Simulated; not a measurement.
This script for a supercell folding check of CaMg, space group P-6m2 with the program, Python API holds a mistake.

The script, `run_fold.py`:
```python
# -*- coding: utf-8 -*-
import dft as az

system = (
    az.Lattice.of([3.66812, 0.0, 0.0], [-1.83406, 3.17668, 0.0], [0.0, 0.0, 5.6223])
    .atom('Ca', [0.0, 0.0, 0.5])
    .atom('Mg', [2 / 3, 1 / 3, 0.0])
)

mesh = (6, 6, 4)
row = []
for repeats in [(1, 1, 1), (1, 2, 1), (2, 2, 1)]:
    calc = (
        system.supercell(*repeats).calculation()
        .occupations('cold')
        .pseudopotentials('paw')
        .functional(az.Functional.LDA)
        .basis(510)
        .kpoints(*(k // n for k, n in zip(mesh, repeats)))
    )
    summary = calc.run().report
    n = len(summary['lattice']['sites'])
    rows.append((repeats, n, summary['free_energy_ev'] / n, summary['fermi_energy_ev'], summary['n_kpoints'], summary['n_symmetry_ops']))
print('       repeats           atoms       F/atom eV  Fermi level eV        k-points  symmetry operations')
for row in rows:
    print(f'{str(row[0]):>14s}  {row[1]:14d}  {row[2]:14.5f}  {row[3]:14.4f}  {row[4]:14d}  {row[5]:19d}')
```

```console
$ python run_fold.py
Traceback (most recent call last):
  File "run_fold.py", line 23, in <module>
    rows.append((repeats, n, summary['free_energy_ev'] / n, summary['fermi_energy_ev'], summary['n_kpoints'], summary['n_symmetry_ops']))
    ^^^^
NameError: name 'rows' is not defined. Did you mean: 'row'?
```

What is wrong, and how is it mended?

The fault: a variable's name is misspelt. The correction:

```diff
--- before
+++ after
@@ -10,3 +10,3 @@
 mesh = (6, 6, 4)
-row = []
+rows = []
 for repeats in [(1, 1, 1), (1, 2, 1), (2, 2, 1)]:
```

With that change:

Output of `python run_fold.py`:
```text
       repeats           atoms       F/atom eV  Fermi level eV        k-points  symmetry operations
     (1, 1, 1)               2     -1837.02840          4.7501              21                   12
     (1, 2, 1)               4     -1837.02840          4.7501              24                    8
     (2, 2, 1)               8     -1837.02840          4.7501               9                   48
```

Reading the output:
- Total energies depend on the potentials; only differences at equal settings carry meaning.
- The mesh is modest for a metal, so energies can be off by several to tens of meV an atom and pressures by half a GPa or more; differences at equal mesh fare better.
- The structure comes from a database of computed cells and needn't be a stable or known phase.
- The count of operations in a supercell holds its pure translations too, and an uneven repeat can lower the point group.
- Finished in 9.8 s on 1 thread of Intel(R) Xeon(R) Platinum 8488C (Sapphire Rapids), on a shared host, peak memory 0.53 GiB.

(A comment or docstring line of the script was reworded after the run, the code is as it ran; lines on the test bed's own set-up are left out of the output.)
